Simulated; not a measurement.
**Al5Co3Ru2: further runs on a relaxed guess**

This session takes a relaxed cell of Al5Co3Ru2 and sets out to compute bands, density of states and charges, tighten the relaxation, compute its phonons and repeat the electronic structure at other levels of theory.

Computed with an electronic-structure code (DFT PBE, scalar-relativistic, plane waves, PAW, unless a step names another level, unless a step's input says otherwise).

## (1) Starting point

It takes space group P4/mmm (No. 123, tetragonal). The conventional cell has a = 2.924 Å, b = 2.924 Å, c = 14.571 Å, α = 90.00°, β = 90.00°, γ = 90.00°. Al (site symmetry 4mm) is surrounded by 4 Co at 2.51 Å and 4 Ru at 2.57 Å and 6 Al at 2.84 to 3.03 Å. Around Al (site symmetry 4mm) lie 4 Co at 2.52 Å and 4 Ru at 2.56 Å and 6 Al at 2.83 to 3.03 Å. Al (site symmetry 4/mmm) is surrounded by 8 Co at 2.49 Å and 6 Al at 2.83 to 2.92 Å. Co (site symmetry 4mm) is surrounded by 8 Al at 2.49 to 2.52 Å and 1 Co at 2.78 Å. Around Co (site symmetry 4/mmm) lie 8 Al at 2.51 Å. Ru (site symmetry 4mm) is surrounded by 8 Al at 2.56 to 2.57 Å and 4 Ru at 2.92 Å and 2 Co at 2.94 to 2.95 Å.

Coordinates:

```
Al Co Ru
1.0
     2.92351    0.00000    0.00000
     0.00000    2.92351    0.00000
     0.00000    0.00000   14.57079
Al Co Ru
5 3 2
Direct
  0.00000 0.00000 0.59755
  0.00000 0.00000 0.80548
  0.00000 0.00000 0.00000
  0.00000 0.00000 0.19452
  0.00000 0.00000 0.40245
  0.50000 0.50000 0.90446
  0.50000 0.50000 0.09554
  0.50000 0.50000 0.50000
  0.50000 0.50000 0.70190
  0.50000 0.50000 0.29810
```

It is the end of an earlier relaxation with the same method, from a generated guess; it needn't be the stable form of this composition. At a tolerance of 0.05 Å it has space group P4/mmm (No. 123); it has 12.45 Å³/atom, an uncorrected energy of -0.60 eV/atom over the elements.

## (2) Bands, states and charges

Input file input.yaml:

```yaml
crystal:
  lattice:
    - [2.9235084429, 0.0, 0.0]
    - [0.0, 2.9235084429, 0.0]
    - [0.0, 0.0, 14.5707945441]
  atoms:
    - { symbol: Al, position: [0.0, 0.0, 0.5975487091] }
    - { symbol: Al, position: [0.0, 0.0, 0.8054788404] }
    - { symbol: Al, position: [0.0, 0.0, 0.0] }
    - { symbol: Al, position: [0.0, 0.0, 0.1945211596] }
    - { symbol: Al, position: [0.0, 0.0, 0.4024512909] }
    - { symbol: Co, position: [0.5, 0.5, 0.9044555946] }
    - { symbol: Co, position: [0.5, 0.5, 0.0955444054] }
    - { symbol: Co, position: [0.5, 0.5, 0.5] }
    - { symbol: Ru, position: [0.5, 0.5, 0.7018957919] }
    - { symbol: Ru, position: [0.5, 0.5, 0.2981042081] }
basis:
  ecutwfc: 420
kpoints:
  mp_grid: { grid: [12, 12, 4] }
  band_path:
    path:
      - [[0.0, 0.0, 0.0], [0.0, 0.5, 0.0], [0.5, 0.5, 0.0], [0.0, 0.0, 0.0], [0.0, 0.0, 0.5], [0.0, 0.5, 0.5], [0.5, 0.5, 0.5], [0.0, 0.0, 0.5]]
      - [[0.0, 0.5, 0.0], [0.0, 0.5, 0.5]]
      - [[0.5, 0.5, 0.0], [0.5, 0.5, 0.5]]
    npoints: 14
hamiltonian:
  xc: pbe
scf:
  occupations: { method: gaussian, width: 0.1 }
  n_extra_bands: 25
output:
  forces: true
  stress: true
  eigenvalues: true
  populations: true
  dos: { projected: true, de: 0.02, nscf_kmesh: { grid: [15, 15, 5] } }
  bader: true
```

Command:

```bash
dft run input.yaml --threads 4 --pin off --max-ram 8192MiB --backend cpu --events-out ev --progress --plain --runs-dir out
```

Output:

```text
Warning: RAYON_NUM_THREADS=4 ignored (pool sized by the plan → 4); use --threads N
scf.n_extra_bands = 25 over 49 filled bands (N_el = 98.0): the run solves 74 bands
Engine: dft, x86_64-unknown-linux-gnu
Pseudopotentials: kind: paw
Pseudopotential: Al, paw, valence charge 3, recommended cutoff 420 eV (normal), Al.paw
Pseudopotential: Co, paw, valence charge 17, recommended cutoff 420 eV (normal), Co.paw
Pseudopotential: Ru, paw, valence charge 16, recommended cutoff 420 eV (normal), Ru.paw
Functional definition: PBE
  parameter kappa = 0.804
  parameter beta = 0.06672455060314922
  exchange = pbe_x(kappa = kappa, mu = beta*pi^2/3)
  correlation = pbe_c(beta = beta)
Crystal: 10 atoms, lattice volume = 124.535 Å³
Basis set: ecut = 420 eV, 2397 PW (Γ), exchange–correlation on 40×40×200 points (8 copies of the dense FFT grid, shifted against one another)
Bands: 74, of which v1, the nominal top of the filled ones, is band 49 counted from 1 (48 counted from 0)
Symmetry: 16 space group operations
Space group: P4/mmm (ITA 123), of the structure as read, at distance tolerance 5.0e-5 Å
k-points: 84 of 576
Non-local potential: Al, projectors of the file, l = 0: 2, l = 1: 2, l = 2: 1
Non-local potential: Co, projectors of the file, l = 0: 3, l = 1: 2, l = 2: 3, l = 3: 1
Non-local potential: Ru, projectors of the file, l = 0: 3, l = 1: 2, l = 2: 2, l = 3: 1
PAW form: soft (Blöchl's): semilocal exchange-correlation on the pseudo side does not see the compensation charge
PAW one-centre angular grid: Al, 110 points (default); XC on 64 Gauss nodes
PAW one-centre angular grid: Co, 590 points (default); XC on 64 Gauss nodes
PAW one-centre angular grid: Ru, 590 points (default); XC on 64 Gauss nodes
Initial density: superposition of atomic densities (neutral atoms: chi_scale 0, normalization atom), corrected by the library's trained network
Initial wavefunctions: pseudopotential atomic-orbital guess
Functional: x = pbe(κ = 0.804, μ = 0.2195149727645171), c = pbe(β = 0.06672455060314922)
SCF iter   1: F=—  HF=-29829.421240 eV  |F-HF|=—  |Δ(HF+E_count)|=         —  Δρ=1.27e-2  dr2=2.41e-1  ethr=1.77e-3  ⟨swp⟩=5.0  Hψ=24246  notcnv=0  defer=756
preconditioner: auto → Kerker (q_TF=auto, 2.621 Å⁻¹)  [metal: Δε(μ)=0.004 eV  Ē_g=9.269 eV  σ=0.100 eV  W_gap=0.02  n_scr=40 (ndim 8)  ℏωp=25.3 eV  f_vac=0.000  D(μ)=4.28/eV (n_scr^D=30)]
SCF iter   2: F=—  HF=-29829.410175 eV  |F-HF|=—  |Δ(HF+E_count)|=   1.11e-2  Δρ=5.71e-3  dr2=7.09e-2  ethr=2.46e-4  ⟨swp⟩=1.2  Hψ=7238  notcnv=0  defer=875
SCF iter   3: F=—  HF=-29829.406986 eV  |F-HF|=—  |Δ(HF+E_count)|=   3.19e-3  Δρ=7.19e-4  dr2=5.65e-3  ethr=7.23e-5  ⟨swp⟩=1.0  Hψ=4713  notcnv=0  defer=875
SCF iter   4: F=—  HF=-29829.406826 eV  |F-HF|=—  |Δ(HF+E_count)|=   1.60e-4  Δρ=2.97e-4  dr2=1.55e-3  ethr=5.76e-6  ⟨swp⟩=1.0  Hψ=4712  notcnv=0  defer=875
SCF iter   5: F=—  HF=-29829.406763 eV  |F-HF|=—  |Δ(HF+E_count)|=   6.32e-5  Δρ=1.75e-4  dr2=1.67e-4  ethr=1.58e-6  ⟨swp⟩=1.0  Hψ=4712  notcnv=0  defer=875
SCF iter   6: F=—  HF=-29829.406757 eV  |F-HF|=—  |Δ(HF+E_count)|=   5.61e-6  Δρ=8.00e-5  dr2=5.40e-5  ethr=1.70e-7  ⟨swp⟩=1.1  Hψ=4838  notcnv=0  defer=875
SCF iter   7: F=—  HF=-29829.406760 eV  |F-HF|=—  |Δ(HF+E_count)|=   2.41e-6  Δρ=2.79e-5  dr2=1.20e-6  ethr=5.51e-8  ⟨swp⟩=1.0  Hψ=4713  notcnv=0  defer=875
SCF iter   8: F=—  HF=-29829.406760 eV  |F-HF|=—  |Δ(HF+E_count)|=   1.38e-7  Δρ=1.70e-5  dr2=5.03e-7  ethr=1.23e-9  ⟨swp⟩=2.0  Hψ=8091  notcnv=0  defer=875
SCF iter   9: F=-29829.406760 eV  HF=-29829.406760 eV  |F-HF|=1.61e-8  |Δ(HF+E_count)|=   4.53e-8  Δρ=5.59e-6  dr2=1.93e-8  ethr=1.02e-10  ⟨swp⟩=11.1  Hψ=34542  notcnv=0
SCF 1 converged in 9 iterations: F = -29829.406760 eV  dr2 = 1.93e-8
NSCF: frozen V_eff on 129 k-points
NSCF: frozen V_eff on 108 k-points
SCF converged after 9 iterations
Free energy (F): -29829.406760 eV
Harris-Foulkes:  -29829.406760 eV  (|F-HF|=1.61e-8)
Internal energy: -29829.384599 eV  (E = F + TS)
E sigma→0 (E₀):  -29829.395679 eV
Entropy (-TS):   -0.022161 eV (-2.216 meV/atom)
Fermi energy:    14.885035 eV
--- Per-component energies (eV) ---
  E_band       = -1099.438015
  E_kinetic    = 2534.283650
  E_local      = -14826.417578  (includes V_loc(G=0)·N_el)
  E_nonlocal   = 2109.368200
  E_hartree    = 6139.457078
  E_xc         = -1065.835078
  E_vxc        = -1250.748321  (∫ρ·V_xc dr)
  E_paw        = -13813.842983  (= ΣΔE_a)
  E_vpaw       = -1944.843038  (= ΣTr[D̂ρ^β])
  E_aug_tail   = -0.000137  (compensation charges beyond the density's cutoff)
  E_ewald      = -10906.397751
  E_smearing   = -0.022161  (= −TS)
  E_closure    = -0.000000  (closes the sum)
  Σ components = -29829.406760   (vs F -29829.406760, Δ=0.00e0)
--- Forces (eV/Å), atoms counted from 1 ---
  atom   1  Al     0.00000000     0.00000000     0.00089690
  atom   2  Al     0.00000000     0.00000000     0.00022041
  atom   3  Al    -0.00000000     0.00000000     0.00000000
  atom   4  Al     0.00000000     0.00000000    -0.00022041
  atom   5  Al     0.00000000     0.00000000    -0.00089690
  atom   6  Co     0.00000000     0.00000000    -0.00044735
  atom   7  Co     0.00000000     0.00000000     0.00044735
  atom   8  Co     0.00000000     0.00000000     0.00000000
  atom   9  Ru     0.00000000     0.00000000    -0.00094002
  atom  10  Ru     0.00000000     0.00000000     0.00094002
  max |Σ_I F_I| component: 6.78e-21 eV/Å
--- Stress (GPa, compression-positive) ---
       -0.003804       0.000000       0.000000
        0.000000      -0.003804       0.000000
        0.000000       0.000000      -0.001764
  P = ⅓ Tr σ = -0.0031 GPa (-0.031 kbar)
--- Band table (eV; the first three rows and the last of 84) ---
  k-point 0: bands = ["-79.6220", "-79.6199", "-79.5523", "-56.8990", "-56.8990", "-42.9352", "-42.9352", "-42.9330", "-42.9330", "-42.9119", "-42.8846", "-42.8615", "-42.8615", "-42.8374", "-26.9634", "-26.9632", "-26.8422", "-26.8422", "-26.8422", "-26.8422", "4.5043", "5.1596", "5.4710", "7.4077", "7.4341", "10.0411", "10.1628", "11.4060", "11.4476", "11.5027", "11.9083", "12.2439", "12.3909", "12.6692", "12.7275", "13.4532", "13.4532", "13.5170", "13.5170", "14.0051", "14.0051", "14.2011", "14.2011", "14.2063", "14.2781", "14.3173", "14.5998", "14.5998", "15.3389", "15.3424", "15.7734", "16.0668", "17.5025", "18.6577", "20.7483", "20.7483", "20.9591", "21.7623", "21.7623", "22.1031", "22.1031", "22.8011", "22.8679", "23.4477", "24.4682", "24.4842", "24.4842", "24.5405", "24.5751", "24.5751", "24.6559", "25.8060", "27.2248", "28.0612"]
  k-point 1: bands = ["-79.6220", "-79.6199", "-79.5522", "-56.8990", "-56.8990", "-42.9352", "-42.9352", "-42.9330", "-42.9330", "-42.9119", "-42.8846", "-42.8615", "-42.8615", "-42.8374", "-26.9634", "-26.9632", "-26.8422", "-26.8422", "-26.8422", "-26.8422", "4.5408", "4.9736", "5.7469", "6.8085", "8.0860", "9.4675", "10.5969", "11.4082", "11.4451", "11.4771", "11.9269", "12.2182", "12.3946", "12.6555", "12.7378", "13.4128", "13.4128", "13.5959", "13.5959", "13.8996", "13.8996", "14.2063", "14.2780", "14.2998", "14.2998", "14.3173", "14.5678", "14.5678", "15.3388", "15.3424", "15.7721", "16.1308", "17.2079", "19.0991", "20.6641", "20.8150", "20.8150", "21.4541", "21.4541", "22.5033", "22.5033", "22.7963", "22.8728", "23.4476", "23.8243", "23.8243", "24.4653", "24.5439", "24.8312", "25.2295", "25.2295", "25.7345", "27.2143", "27.3559"]
  k-point 2: bands = ["-79.6220", "-79.6199", "-79.5523", "-56.8990", "-56.8990", "-42.9352", "-42.9352", "-42.9330", "-42.9330", "-42.9119", "-42.8846", "-42.8615", "-42.8615", "-42.8374", "-26.9634", "-26.9632", "-26.8422", "-26.8422", "-26.8422", "-26.8422", "4.5982", "4.8352", "6.1064", "6.3664", "8.7425", "8.8173", "10.8023", "11.4107", "11.4422", "11.4433", "11.9506", "12.1870", "12.3985", "12.6442", "12.7455", "13.3920", "13.3920", "13.6998", "13.6998", "13.7762", "13.7762", "14.2064", "14.2780", "14.3173", "14.3952", "14.3952", "14.5123", "14.5123", "15.3387", "15.3425", "15.7711", "16.2185", "16.9609", "19.6933", "20.1507", "20.9308", "20.9308", "21.2182", "21.2182", "22.7920", "22.8771", "22.9773", "22.9773", "23.2865", "23.2865", "23.4475", "24.4627", "24.5471", "25.0365", "25.6269", "25.6412", "25.6412", "26.9078", "26.9078"]
  k-point 83: bands = ["-79.6180", "-79.6158", "-79.5482", "-56.8571", "-56.8571", "-42.9634", "-42.9634", "-42.9608", "-42.9608", "-42.9061", "-42.8895", "-42.8895", "-42.8795", "-42.8319", "-27.0717", "-27.0717", "-27.0717", "-27.0717", "-26.9076", "-26.9075", "9.1146", "9.1925", "10.2527", "10.6655", "10.6655", "10.6900", "10.7680", "10.7680", "11.0433", "11.5590", "11.5590", "12.2213", "12.2417", "12.3317", "12.3317", "12.5357", "12.5357", "13.8164", "13.8859", "14.1639", "14.1639", "14.2735", "14.2735", "14.7670", "14.7924", "14.8546", "15.2925", "16.1216", "16.1216", "16.6121", "16.6121", "16.7009", "16.7011", "17.2163", "17.6359", "18.0170", "18.0177", "18.0528", "18.2030", "18.2030", "18.3946", "18.8666", "19.2170", "19.9203", "20.1122", "21.2465", "21.4000", "21.4000", "22.8613", "23.4340", "23.4340", "23.7425", "24.4708", "24.4708"]
--- Löwdin populations: 10 sites ---
  site symbol       q [e]
     0     Al      3.0307
     1     Al      3.0269
     2     Al      3.2141
     3     Al      3.0269
     4     Al      3.0307
     5     Co     16.5941
     6     Co     16.5941
     7     Co     16.5818
     8     Ru     16.0921
     9     Ru     16.0921
  spilling = 0.007311 (of n_electrons = 98.000000)
--- Bader charges: 10 sites ---
  site symbol  charge [e]  shift [e]
     0     Al      1.8539     0.0002
     1     Al      1.8535     0.0003
     2     Al      1.7397     0.0002
     3     Al      1.8535     0.0003
     4     Al      1.8539     0.0002
     5     Co     -1.6502     0.0004
     6     Co     -1.6502     0.0004
     7     Co     -1.6117     0.0004
     8     Ru     -2.1212     0.0000
     9     Ru     -2.1212     0.0000
  estimated error of the sums over rays = 5.5e-4 e
```

Run time: 1.9 min. Hardware: 4 threads of Intel Xeon at 2.50GHz (Skylake/Cascade Lake), shared host; peak memory 1.2 GiB.

By site:

```tsv
atom	Löwdin electrons	Bader charge (e)	Bader volume (Å³)
Al1	3.03	+1.85	5.7
Al2	3.03	+1.85	5.8
Al3	3.21	+1.74	6.2
Al4	3.03	+1.85	5.8
Al5	3.03	+1.85	5.7
Co6	16.59	-1.65	17.5
Co7	16.59	-1.65	17.5
Co8	16.58	-1.61	17.4
Ru9	16.09	-2.12	21.4
Ru10	16.09	-2.12	21.4
```

The Löwdin counts miss 0.72 of the 98 electrons, which the atomic orbitals do not span, so they are no charges.

bands.tsv at the labelled points (eV, zero at the Fermi level; the bands nearest the Fermi level):

```tsv
point	band 45	band 46	band 47	band 48	band 49	band 50	band 51	band 52
Γ	-0.61	-0.57	-0.28	-0.28	0.45	0.46	0.89	1.18
X	-1.24	-1.20	-1.08	-0.73	-0.30	-0.04	0.13	0.20
M	0.02	0.16	0.16	0.45	0.45	1.82	1.82	2.33
Γ	-0.61	-0.57	-0.28	-0.28	0.45	0.46	0.89	1.18
Z	-0.49	-0.49	-0.37	-0.37	0.45	0.46	0.89	1.33
R	-1.24	-1.23	-0.98	-0.83	-0.22	-0.09	0.10	0.22
A	-0.09	-0.03	0.41	1.24	1.24	1.73	1.73	1.82
Z	-0.49	-0.49	-0.37	-0.37	0.45	0.46	0.89	1.33
X	-1.24	-1.20	-1.08	-0.73	-0.30	-0.04	0.13	0.20
R	-1.24	-1.23	-0.98	-0.83	-0.22	-0.09	0.10	0.22
M	0.02	0.16	0.16	0.45	0.45	1.82	1.82	2.33
A	-0.09	-0.03	0.41	1.24	1.24	1.73	1.73	1.82
```

Counts of states by energy window (eV from the Fermi level), total and by projection:

```csv
from,to,total,Al 3s,Al 3p,Co 3d,Ru 4d
-8,-7,1.65,0.55,0.63,0.03,0.07
-7,-6,2.59,0.93,0.89,0.13,0.31
-6,-5,3.56,1.03,0.97,0.44,0.91
-5,-4,3.48,0.45,1.26,0.52,0.95
-4,-3,7.91,0.36,2.23,1.96,2.93
-3,-2,8.98,0.06,2.14,4.17,2.41
-2,-1,15.80,0.05,1.04,10.70,3.47
-1,0,12.18,0.05,0.85,6.53,4.35
0,1,4.23,0.08,0.83,2.19,0.83
1,2,3.28,0.14,0.99,1.01,0.78
2,3,3.10,0.20,1.10,0.44,0.94
3,4,2.03,0.39,0.64,0.27,0.21
4,5,4.79,1.39,1.14,0.51,0.42
5,6,4.56,1.16,1.53,0.31,0.32
```

A further 42 or so states lie below the table's range.

## (3) A further run, with the input changed

Input file input.yaml:

```yaml
crystal:
  lattice:
    - [2.04645591, 0.0, 0.0]
    - [0.0, 2.04645591, 0.0]
    - [0.0, 0.0, 10.19955618]
  atoms:
    - { symbol: Al, position: [0.0, 0.0, 0.5975487091] }
    - { symbol: Al, position: [0.0, 0.0, 0.8054788404] }
    - { symbol: Al, position: [0.0, 0.0, 0.0] }
    - { symbol: Al, position: [0.0, 0.0, 0.1945211596] }
    - { symbol: Al, position: [0.0, 0.0, 0.4024512909] }
    - { symbol: Co, position: [0.5, 0.5, 0.9044555946] }
    - { symbol: Co, position: [0.5, 0.5, 0.0955444054] }
    - { symbol: Co, position: [0.5, 0.5, 0.5] }
    - { symbol: Ru, position: [0.5, 0.5, 0.7018957919] }
    - { symbol: Ru, position: [0.5, 0.5, 0.2981042081] }
basis:
  ecutwfc: 420
kpoints:
  mp_grid: { grid: [12, 12, 4] }
hamiltonian:
  xc: pbe
scf:
  occupations: { method: gaussian, width: 0.1 }
  max_iter: 80
output:
  forces: true
  eigenvalues: true
  stress: true
```

Command:

```bash
dft run input.yaml --threads 4 --pin off --max-ram 8192MiB --backend cpu --events-out ev --progress --plain --runs-dir out
```

Output (excerpt; [...] marks lines left out):

```text
Warning: RAYON_NUM_THREADS=4 ignored (pool sized by the plan → 4); use --threads N
[...]
[... 5 set-up lines as earlier in the session ...]
[...]
Crystal: 10 atoms, lattice volume = 42.716 Å³
[...]
  atom   5  Al     0.00000000     0.00000000     8.49282568
  atom   6  Co    -0.00000000     0.00000000    -0.52494360
  atom   7  Co    -0.00000000     0.00000000     0.52494360
  atom   8  Co     0.00000000     0.00000000     0.00000000
[...]
--- Stress (GPa, compression-positive) ---
     1798.057436       0.000000       0.000000
        0.000000    1798.057436       0.000000
        0.000000       0.000000    1788.509442
  P = ⅓ Tr σ = 1794.8748 GPa (17948.748 kbar)
--- Band table (eV; the first three rows and the last of 84) ---
[...]
```

It took 64 s on 4 threads of Intel Xeon at 2.50GHz (Skylake/Cascade Lake), shared host; peak memory 0.55 GiB.

## (4) Checking the result

The run converged and reported no error. It gives a pressure of 1795 GPa and a largest force of 9.3 eV/Å, far from the sound run.

The structure was scaled down until the atoms press into each other. The shortest distance in the input is 1.74 Å, between atoms 3 (Al) and 6 (Co).

What to do: restore the intended size.

```tsv
run	ending	energy change	pressure (GPa)	gap (eV)	force (eV/Å)	cycles	time
step 2	converged	0	0.0	0.00	0.00	9	1.9 min
altered	converged	+18.65 eV/atom	1794.9	0.00	9.33	18	64 s
```

Changing the structure moves the energy by +18.65 eV/atom, and the pressure goes from 0.0 to 1794.9 GPa and the largest force goes from 0.00 to 9.33 eV/Å.

(Continued in part 2 of 4.)
